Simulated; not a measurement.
**SbPd: a listed cell, distorted in several ways**

A set of self-consistent runs on SbPd under moves of single atoms, swapped elements, distortions that keep the symmetry, other functionals, to map its energy surface near the listed cell.

The COD entry's cell or inner coordinates are ideal or old and differ from later refinements, so a difference from it is no clean test against experiment.

Computed with an electronic-structure code (DFT PBEsol, scalar-relativistic, plane waves, PAW, unless a step's input says otherwise).

2 further runs of the same task are left out: 1 that didn't finish, 1 set aside as unsound or not needed.

## (1) The system as given

The structure is hexagonal, space group P6_3/mmc (No. 194). Conventional cell: a = 4.070 Å, b = 4.070 Å, c = 5.582 Å, α = 90.00°, β = 90.00°, γ = 120.00°. Around Sb (site symmetry -6m2) lie 6 Pd at 2.73 Å. Pd (site symmetry -3m) has 6 Sb at 2.73 Å and 2 Pd at 2.79 Å as nearest neighbours.

Structure file:

```
CELL_PARAMETERS angstrom
4.07000 0.00000 0.00000
-2.03500 3.52472 0.00000
0.00000 0.00000 5.58200
ATOMIC_POSITIONS crystal
Sb 0.33333 0.66667 0.25000
Sb 0.66667 0.33333 0.75000
Pd 0.00000 0.00000 0.00000
Pd 0.00000 0.00000 0.50000
```

The structure comes from the Crystallography Open Database.

## (2) A single atom displaced

The change: atom 2 (Sb) moved by 0.09 Å.

File input.yaml:

```yaml
crystal:
  lattice:
    - [4.0699985306, 0.0, 0.0]
    - [-2.0349992653, 3.5247221209, 0.0]
    - [0.0, 0.0, 5.582]
  atoms:
    - { symbol: Sb, position: [0.3333333333, 0.6666666667, 0.25] }
    - { symbol: Sb, position: [0.6594905277, 0.3088434595, 0.7526782515] }
    - { symbol: Pd, position: [0.0, 0.0, 0.0] }
    - { symbol: Pd, position: [0.0, 0.0, 0.5] }
basis:
  ecutwfc: 420
kpoints:
  mp_grid: { grid: [12, 12, 8] }
hamiltonian:
  xc: pbesol
scf:
  occupations: { method: gaussian, width: 0.1 }
output:
  forces: true
  stress: true
  eigenvalues: true
```

On the command line:

```console
> dft run input.yaml --threads 1 --pin off --max-ram 1331MiB --backend cpu --events-out ev --progress --plain --runs-dir out
```

Standard output, shortened:

```text
Warning: RAYON_NUM_THREADS=1 ignored (pool sized by the plan → 1); use --threads N
[...]
Pseudopotentials: kind: paw
Pseudopotential: Sb, paw, valence charge 15, recommended cutoff 420 eV (normal), Sb.paw
Pseudopotential: Pd, paw, valence charge 18, recommended cutoff 420 eV (normal), Pd.paw
Functional definition: PBEsol
[...]
Crystal: 4 atoms, lattice volume = 80.077 Å³
Basis set: ecut = 420 eV, 1579 PW (Γ), exchange–correlation on 60×60×80 points (8 copies of the dense FFT grid, shifted against one another)
Bands: 40, of which v1, the nominal top of the filled ones, is band 33 counted from 1 (32 counted from 0)
Symmetry: 1 space group operations
Space group: P1 (ITA 1), of the structure as read, at distance tolerance 4.3e-5 Å
k-points: 580 of 1152 (time reversal used)
[...]
SCF iter   1: F=—  HF=-26631.279461 eV  |F-HF|=—  |Δ(HF+E_count)|=         —  Δρ=6.78e-3  dr2=3.81e-2  ethr=1.77e-3  ⟨swp⟩=6.7  Hψ=94191  notcnv=0  defer=74
[...]
SCF iter   7: F=-26631.271796 eV  HF=-26631.271796 eV  |F-HF|=1.77e-8  |Δ(HF+E_count)|=   5.18e-8  Δρ=5.86e-6  dr2=3.63e-8  ethr=1.52e-10  ⟨swp⟩=8.7  Hψ=94681  notcnv=0
[...]
SCF converged after 7 iterations
Free energy (F): -26631.271796 eV
[...]
E sigma→0 (E₀):  -26631.267695 eV
Entropy (-TS):   -0.008201 eV (-2.050 meV/atom)
Fermi energy:    15.370623 eV
[...]
--- Forces (eV/Å), atoms counted from 1 ---
  atom   1  Sb     0.01605596    -0.05688933     0.02712900
  atom   2  Sb    -0.16801090     0.53201111    -0.08186665
  atom   3  Pd     0.07967055    -0.24883106     0.06007336
  atom   4  Pd     0.07228914    -0.22631352    -0.00533278
[...]
--- Stress (GPa, compression-positive) ---
        2.478523      -0.333876       0.018374
       -0.333876       0.086036      -0.057972
        0.018374      -0.057972       0.682715
  P = ⅓ Tr σ = 1.0824 GPa (10.824 kbar)
--- Band table (eV; the first three rows and the last of 580) ---
[...]
```

Run time: 78 s. Hardware: 1 thread of an x86-64 CPU, shared host; peak memory 1.2 GiB.

## (3) Functional and cell changed: r2SCAN

The change: strain xx, yy, zz, yz, xz, xy = +7.4, +7.4, -1.6, +0.0, +0.0, +0.0 %.

File input.yaml:

```yaml
crystal:
  lattice:
    - [4.3700388223, 0.0, 0.0]
    - [-2.1850194111, 3.7845646357, 0.0]
    - [0.0, 0.0, 5.49112504]
  atoms:
    - { symbol: Sb, position: [0.3333333333, 0.6666666667, 0.25] }
    - { symbol: Sb, position: [0.6666666667, 0.3333333333, 0.75] }
    - { symbol: Pd, position: [0.0, 0.0, 0.0] }
    - { symbol: Pd, position: [0.0, 0.0, 0.5] }
basis:
  ecutwfc: 500
kpoints:
  mp_grid: { grid: [12, 12, 8] }
hamiltonian:
  xc: r2scan
scf:
  occupations: { method: gaussian, width: 0.1 }
output:
  forces: true
  stress: true
  eigenvalues: true
  populations: true
```

On the command line:

```console
> dft run input.yaml --threads 1 --pin off --max-ram 1331MiB --backend cpu --events-out ev --progress --plain --runs-dir out
```

Standard output, shortened:

```text
Warning: RAYON_NUM_THREADS=1 ignored (pool sized by the plan → 1); use --threads N
[...]
Pseudopotentials: kind: paw
Pseudopotential: Sb, paw, valence charge 15, recommended cutoff 500 eV (meta_gga), Sb.paw
Pseudopotential: Pd, paw, valence charge 18, recommended cutoff 500 eV (meta_gga), Pd.paw
Functional definition: r2SCAN
[...]
Crystal: 4 atoms, lattice volume = 90.816 Å³
Basis set: ecut = 500 eV, 2271 PW (Γ), exchange–correlation on 128×128×180 points (64 copies of the dense FFT grid, shifted against one another)
Bands: 40, of which v1, the nominal top of the filled ones, is band 33 counted from 1 (32 counted from 0)
Symmetry: 24 space group operations
Space group: P63/mmc (ITA 194), of the structure as read, at distance tolerance 4.5e-5 Å
k-points: 95 of 1152
[...]
SCF converged after 7 iterations
Free energy (F): -26971.112978 eV
[...]
E sigma→0 (E₀):  -26971.106528 eV
Entropy (-TS):   -0.012899 eV (-3.225 meV/atom)
Fermi energy:    12.818921 eV
[...]
--- Forces (eV/Å), atoms counted from 1 ---
  atom   1  Sb    -0.00000000    -0.00000000     0.00000000
  atom   2  Sb     0.00000000     0.00000000     0.00000000
  atom   3  Pd     0.00000000    -0.00000000     0.00000000
  atom   4  Pd    -0.00000000    -0.00000000     0.00000000
[...]
--- Stress (GPa, compression-positive) ---
      -10.475344      -0.000000       0.000000
       -0.000000     -10.475344       0.000000
        0.000000       0.000000      -4.118092
  P = ⅓ Tr σ = -8.3563 GPa (-83.563 kbar)
--- Band table (eV; the first three rows and the last of 95) ---
[...]
--- Löwdin populations: 4 sites ---
  site symbol       q [e]
     0     Sb     15.4389
     1     Sb     15.4389
     2     Pd     17.3362
     3     Pd     17.3362
  spilling = 0.006815 (of n_electrons = 66.000000)
```

Wall time 24 s (1 thread of an x86-64 CPU, shared host); peak memory 0.78 GiB.

Site by site:

```csv
atom,Löwdin electrons
Sb1,15.44
Sb2,15.44
Pd3,17.34
Pd4,17.34
```

The Löwdin counts miss 0.45 of the 66 electrons, which the atomic orbitals do not span, so they are no charges.

## (4) A distortion that keeps the symmetry

Against the listed cell: strain xx, yy, zz, yz, xz, xy = -4.2, -4.2, +1.8, +0.0, +0.0, +0.0 %.

input.yaml: that of step 3 with these lines changed.

```diff
@@ -2,5 +2,5 @@
   lattice:
-    - [4.3700388223, 0.0, 0.0]
-    - [-2.1850194111, 3.7845646357, 0.0]
-    - [0.0, 0.0, 5.49112504]
+    - [3.8986922924, 0.0, 0.0]
+    - [-1.9493461462, 3.3763665668, 0.0]
+    - [0.0, 0.0, 5.68197362]
   atoms:
@@ -11,3 +11,3 @@
 basis:
-  ecutwfc: 500
+  ecutwfc: 420
 kpoints:
@@ -15,3 +15,3 @@
 hamiltonian:
-  xc: r2scan
+  xc: pbesol
 scf:
@@ -23 +23,5 @@
   populations: true
+  write_density: true
+  write_potential: true
+  elf: true
+  volumetric_format: npy
```

On the command line:

```console
> dft run input.yaml --threads 1 --pin off --max-ram 1331MiB --backend cpu --events-out ev --progress --plain --runs-dir out
```

Standard output, shortened:

```text
Warning: RAYON_NUM_THREADS=1 ignored (pool sized by the plan → 1); use --threads N
[...]
Pseudopotentials: kind: paw
Pseudopotential: Sb, paw, valence charge 15, recommended cutoff 420 eV (normal), Sb.paw
Pseudopotential: Pd, paw, valence charge 18, recommended cutoff 420 eV (normal), Pd.paw
Functional definition: PBEsol
[...]
Crystal: 4 atoms, lattice volume = 74.794 Å³
Basis set: ecut = 420 eV, 1507 PW (Γ), exchange–correlation on 54×54×80 points (8 copies of the dense FFT grid, shifted against one another)
Bands: 40, of which v1, the nominal top of the filled ones, is band 33 counted from 1 (32 counted from 0)
Symmetry: 24 space group operations
Space group: P63/mmc (ITA 194), of the structure as read, at distance tolerance 4.2e-5 Å
k-points: 95 of 1152
[...]
SCF converged after 7 iterations
Free energy (F): -26631.037897 eV
[...]
E sigma→0 (E₀):  -26631.033173 eV
Entropy (-TS):   -0.009449 eV (-2.362 meV/atom)
Fermi energy:    16.999869 eV
[...]
--- Forces (eV/Å), atoms counted from 1 ---
  atom   1  Sb     0.00000000     0.00000000    -0.00000000
  atom   2  Sb     0.00000000    -0.00000000     0.00000000
  atom   3  Pd     0.00000000     0.00000000     0.00000000
  atom   4  Pd     0.00000000     0.00000000     0.00000000
[...]
--- Stress (GPa, compression-positive) ---
       13.556153      -0.000000       0.000000
       -0.000000      13.556153      -0.000000
        0.000000      -0.000000       6.863446
  P = ⅓ Tr σ = 11.3253 GPa (113.253 kbar)
--- Band table (eV; the first three rows and the last of 95) ---
[...]
--- Löwdin populations: 4 sites ---
  site symbol       q [e]
     0     Sb     15.4629
     1     Sb     15.4629
     2     Pd     17.3277
     3     Pd     17.3277
  spilling = 0.006346 (of n_electrons = 66.000000)
```

It took 8.5 s on 1 thread of an x86-64 CPU, shared host; peak memory 0.52 GiB.

By site:

```csv
atom,Löwdin electrons
Sb1,15.46
Sb2,15.46
Pd3,17.33
Pd4,17.33
```

The Löwdin counts miss 0.42 of the 66 electrons, which the atomic orbitals do not span, so they are no charges.

Density in a lattice plane of the grid's cell (edges 3.90 and 5.68 Å, at 0.000 of the third edge), which holds Pd.

Values in e/Å³, 12 rows by 8 columns:
```
 8.88  4.05  0.52  0.22  0.18  0.22  0.52  4.05
 0.99  0.57  0.28  0.25  0.27  0.25  0.28  0.57
 0.29  0.26  0.24  0.28  0.33  0.28  0.24  0.26
 0.99  0.57  0.29  0.25  0.27  0.25  0.29  0.57
 8.96  3.98  0.51  0.22  0.18  0.22  0.51  3.98
13.78  8.21  0.76  0.20  0.15  0.20  0.76  8.21
 8.96  3.98  0.51  0.22  0.18  0.22  0.51  3.98
 0.99  0.57  0.29  0.25  0.27  0.25  0.29  0.57
 0.29  0.26  0.24  0.28  0.33  0.28  0.24  0.26
 0.99  0.57  0.28  0.25  0.27  0.25  0.28  0.57
 8.88  4.05  0.52  0.22  0.18  0.22  0.52  4.05
13.91  8.45  0.77  0.20  0.15  0.20  0.77  8.45
```
Columns run along the first of these edges and rows up along the second, over one cell in 8 and 12 even steps from the bottom left corner. Atoms in the plane (fractional): Pd at (0.00, 0.00), Pd at (0.00, 0.50).

ELF in the same plane.

Ten even steps from ' ' (0.20) to '@' (0.55):
```
++##%%**::....::::::....::**%%##
@@@@##--..::--======--::..--##@@
**==::....==++++++++++==....::==
      ..--++++++==++++++--..    
      ::==**++======++**==::    
      ..--++++++==++++++--..    
++==::  ..==++++++++++==..  ::==
@@@@##--..::--======--::..--##@@
++##@@##::....::::::....::##%%##
..==%%%%--  ..........  --%%%%==
++##%%##::....::::::....::##@@##
@@@@##--..::--======--::..--##@@
++==::  ..==++++++++++==..  ::==
      ..--++++++==++++++--..    
      ::==**++======++**==::    
      ..--++++++==++++++--..    
**==::....==++++++++++==....::==
@@@@##--..::--======--::..--##@@
++##%%**::....::::::....::**%%##
  ==%%%%--  ..........  --%%%%==
```
Columns run along the first of these edges and rows up along the second, over one cell in 16 and 20 even steps from the bottom left corner. Atoms in the plane (fractional): Pd at (0.00, 0.00), Pd at (0.00, 0.50).

Both are smooth fields of the valence electrons: close to the nuclei they are not physical.

## (5) One element swapped, cell strained: Pd → Mo, first probe

The change: Mo takes all sites of Pd, and lengths are scaled by 1.032 as a first guess of the size; strain xx, yy, zz, yz, xz, xy = -3.8, -3.8, -3.8, +0.0, +0.0, +0.0 %.

File input.yaml:

```yaml
crystal:
  lattice:
    - [4.0431445925, 0.0, 0.0]
    - [-2.0215722962, 3.5014659283, 0.0]
    - [0.0, 0.0, 5.5451698435]
  atoms:
    - { symbol: Sb, position: [0.3333333333, 0.6666666667, 0.25] }
    - { symbol: Sb, position: [0.6666666667, 0.3333333333, 0.75] }
    - { symbol: Mo, position: [0.0, 0.0, 0.0] }
    - { symbol: Mo, position: [0.0, 0.0, 0.5] }
basis:
  ecutwfc: 420
kpoints:
  mp_grid: { grid: [6, 6, 4] }
hamiltonian:
  xc: pbesol
scf:
  occupations: { method: gaussian, width: 0.1 }
output:
  forces: true
  stress: true
  eigenvalues: true
```

On the command line:

```console
> dft run input.yaml --threads 1 --pin off --max-ram 1331MiB --backend cpu --events-out ev --progress --plain --runs-dir out
```

Standard output, shortened:

```text
Warning: RAYON_NUM_THREADS=1 ignored (pool sized by the plan → 1); use --threads N
[...]
Pseudopotentials: kind: paw
Pseudopotential: Sb, paw, valence charge 15, recommended cutoff 420 eV (normal), Sb.paw
Pseudopotential: Mo, paw, valence charge 14, recommended cutoff 420 eV (normal), Mo.paw
Functional definition: PBEsol
[...]
Crystal: 4 atoms, lattice volume = 78.503 Å³
Basis set: ecut = 420 eV, 1519 PW (Γ), exchange–correlation on 60×60×80 points (8 copies of the dense FFT grid, shifted against one another)
Bands: 35, of which v1, the nominal top of the filled ones, is band 29 counted from 1 (28 counted from 0)
Symmetry: 24 space group operations
Space group: P63/mmc (ITA 194), of the structure as read, at distance tolerance 4.3e-5 Å
k-points: 21 of 144
[...]
SCF iter   1: F=—  HF=-22609.637097 eV  |F-HF|=—  |Δ(HF+E_count)|=         —  Δρ=5.20e-3  dr2=1.92e-2  ethr=1.77e-3  ⟨swp⟩=5.9  Hψ=2860  notcnv=0
[...]
SCF iter   6: F=-22609.633599 eV  HF=-22609.633599 eV  |F-HF|=8.16e-9  |Δ(HF+E_count)|=   1.23e-9  Δρ=6.64e-6  dr2=5.29e-8  ethr=1.72e-10  ⟨swp⟩=7.9  Hψ=2844  notcnv=0
[...]
SCF converged after 6 iterations
Free energy (F): -22609.633599 eV
[...]
E sigma→0 (E₀):  -22609.622219 eV
Entropy (-TS):   -0.022760 eV (-5.690 meV/atom)
Fermi energy:    16.239778 eV
[...]
--- Forces (eV/Å), atoms counted from 1 ---
  atom   1  Sb    -0.00000000    -0.00000000     0.00000000
  atom   2  Sb    -0.00000000     0.00000000    -0.00000000
  atom   3  Mo     0.00000000    -0.00000000     0.00000000
  atom   4  Mo     0.00000000    -0.00000000    -0.00000000
[...]
--- Stress (GPa, compression-positive) ---
       10.879597      -0.000000      -0.000000
       -0.000000      10.879597      -0.000000
       -0.000000      -0.000000       2.231304
  P = ⅓ Tr σ = 7.9968 GPa (79.968 kbar)
--- Band table (eV; the first three rows and the last of 21) ---
[...]
```

It took 1.5 s on 1 thread of an x86-64 CPU, shared host; peak memory 0.43 GiB.

## (6) Substitution of an element, cell strained: Pd → Mo

input.yaml: that of step 5 with these lines changed.

```diff
@@ -13,3 +13,3 @@
 kpoints:
-  mp_grid: { grid: [6, 6, 4] }
+  mp_grid: { grid: [12, 12, 8] }
 hamiltonian:
```

On the command line:

```console
> dft run input.yaml --threads 1 --pin off --max-ram 1331MiB --backend cpu --events-out ev --progress --plain --runs-dir out
```

Standard output, shortened:

```text
Warning: RAYON_NUM_THREADS=1 ignored (pool sized by the plan → 1); use --threads N
[...]
Pseudopotentials: kind: paw
Pseudopotential: Sb, paw, valence charge 15, recommended cutoff 420 eV (normal), Sb.paw
Pseudopotential: Mo, paw, valence charge 14, recommended cutoff 420 eV (normal), Mo.paw
Functional definition: PBEsol
[...]
Crystal: 4 atoms, lattice volume = 78.503 Å³
Basis set: ecut = 420 eV, 1519 PW (Γ), exchange–correlation on 60×60×80 points (8 copies of the dense FFT grid, shifted against one another)
Bands: 35, of which v1, the nominal top of the filled ones, is band 29 counted from 1 (28 counted from 0)
Symmetry: 24 space group operations
Space group: P63/mmc (ITA 194), of the structure as read, at distance tolerance 4.3e-5 Å
k-points: 95 of 1152
[...]
SCF iter   1: F=—  HF=-22609.652022 eV  |F-HF|=—  |Δ(HF+E_count)|=         —  Δρ=4.69e-3  dr2=1.64e-2  ethr=1.77e-3  ⟨swp⟩=5.9  Hψ=12979  notcnv=0
[...]
SCF iter   6: F=-22609.648990 eV  HF=-22609.648990 eV  |F-HF|=1.00e-8  |Δ(HF+E_count)|=   3.54e-8  Δρ=7.69e-6  dr2=6.73e-8  ethr=1.72e-10  ⟨swp⟩=8.1  Hψ=12814  notcnv=0
[...]
SCF converged after 6 iterations
Free energy (F): -22609.648990 eV
[...]
E sigma→0 (E₀):  -22609.642355 eV
Entropy (-TS):   -0.013270 eV (-3.317 meV/atom)
Fermi energy:    16.162630 eV
[...]
--- Forces (eV/Å), atoms counted from 1 ---
  atom   1  Sb    -0.00000000     0.00000000     0.00000000
  atom   2  Sb     0.00000000    -0.00000000    -0.00000000
  atom   3  Mo     0.00000000     0.00000000    -0.00000000
  atom   4  Mo    -0.00000000     0.00000000     0.00000000
[...]
--- Stress (GPa, compression-positive) ---
       10.676938      -0.000000      -0.000000
       -0.000000      10.676938      -0.000000
        0.000000      -0.000000       2.131365
  P = ⅓ Tr σ = 7.8284 GPa (78.284 kbar)
--- Band table (eV; the first three rows and the last of 95) ---
[...]
```

Run time: 5.2 s. Hardware: 1 thread of an x86-64 CPU, shared host; peak memory 0.54 GiB.

## (7) Changing settings: n_extra_bands 16, chi_scale 0.1

input.yaml: that of step 6 with these lines changed.

```diff
@@ -18,5 +18,7 @@
   occupations: { method: gaussian, width: 0.1 }
+  n_extra_bands: 16
+  initial_density: { chi_scale: 0.1 }
 output:
   forces: true
+  eigenvalues: true
   stress: true
-  eigenvalues: true
```

On the command line:

```console
> dft run input.yaml --threads 1 --pin off --max-ram 1331MiB --backend cpu --events-out ev --progress --plain --runs-dir out
```

Standard output, shortened:

```text
Warning: RAYON_NUM_THREADS=1 ignored (pool sized by the plan → 1); use --threads N
scf.n_extra_bands = 16 over 29 filled bands (N_el = 58.0): the run solves 45 bands
[...]
Pseudopotentials: kind: paw
Pseudopotential: Sb, paw, valence charge 15, recommended cutoff 420 eV (normal), Sb.paw
Pseudopotential: Mo, paw, valence charge 14, recommended cutoff 420 eV (normal), Mo.paw
Functional definition: PBEsol
[...]
Crystal: 4 atoms, lattice volume = 78.503 Å³
Basis set: ecut = 420 eV, 1519 PW (Γ), exchange–correlation on 60×60×80 points (8 copies of the dense FFT grid, shifted against one another)
Bands: 45, of which v1, the nominal top of the filled ones, is band 29 counted from 1 (28 counted from 0)
Symmetry: 24 space group operations
Space group: P63/mmc (ITA 194), of the structure as read, at distance tolerance 4.3e-5 Å
k-points: 95 of 1152
[...]
SCF iter   1: F=—  HF=-22610.739910 eV  |F-HF|=—  |Δ(HF+E_count)|=         —  Δρ=6.51e-2  dr2=4.13e0  ethr=3.10e-3  ⟨swp⟩=6.0  Hψ=17974  notcnv=0  defer=305
[...]
SCF iter   8: F=-22609.648990 eV  HF=-22609.648990 eV  |F-HF|=5.23e-9  |Δ(HF+E_count)|=   3.06e-8  Δρ=5.12e-6  dr2=2.38e-8  ethr=1.72e-10  ⟨swp⟩=11.4  Hψ=21925  notcnv=0
[...]
SCF converged after 8 iterations
Free energy (F): -22609.648990 eV
[...]
E sigma→0 (E₀):  -22609.642355 eV
Entropy (-TS):   -0.013270 eV (-3.317 meV/atom)
Fermi energy:    16.162547 eV
[...]
--- Forces (eV/Å), atoms counted from 1 ---
  atom   1  Sb    -0.00000000     0.00000000     0.00000000
  atom   2  Sb     0.00000000    -0.00000000    -0.00000000
  atom   3  Mo     0.00000000     0.00000000     0.00000000
  atom   4  Mo     0.00000000    -0.00000000     0.00000000
[...]
--- Stress (GPa, compression-positive) ---
       10.676896      -0.000000      -0.000000
       -0.000000      10.676896      -0.000000
        0.000000      -0.000000       2.131227
  P = ⅓ Tr σ = 7.8283 GPa (78.283 kbar)
--- Band table (eV; the first three rows and the last of 95) ---
[...]
```

Wall time 7.7 s (1 thread of an x86-64 CPU, shared host); peak memory 0.56 GiB.

```csv
run,ending,energy change,pressure (GPa),gap (eV),force (eV/Å),cycles,time
step 6,converged,0,7.8,0.00,0.00,6,5.2 s
variant,converged,0.0 meV/atom,7.8,0.00,0.00,8,7.7 s
```

The changed band count and start doesn't alter the result here (within 0.5 meV/atom). Cost: 8 SCF cycles against 6, 7.7 s against 5.2 s.

## (8) All points side by side

```
step                                                case  energy (meV/atom)  pressure (GPa)  largest force (eV/Å)  gap on the mesh (eV)
   2                             a single atom displaced               +0.0             1.1                  0.56                  0.00
   3                 functional and cell changed: r2SCAN                n/a            -8.4                  0.00                  0.00
   4                a distortion that keeps the symmetry              +58.6            11.3                  0.00                  0.00
   6  substitution of an element, cell strained: Pd → Mo                n/a             7.8                  0.00                  0.00
```

Energies are counted from step 2, with the smearing taken to zero. Other atoms or functionals have another zero of energy (n/a). A gap of 0.00 means none on the mesh at this level.

In words: Among the distorted cells of the listed formula and level the largest force, 0.56 eV/Å, acts on Sb2 in step 2. The distorted cells of the listed formula and level show no gap on the mesh. The runs treat Sb without spin-orbit coupling.
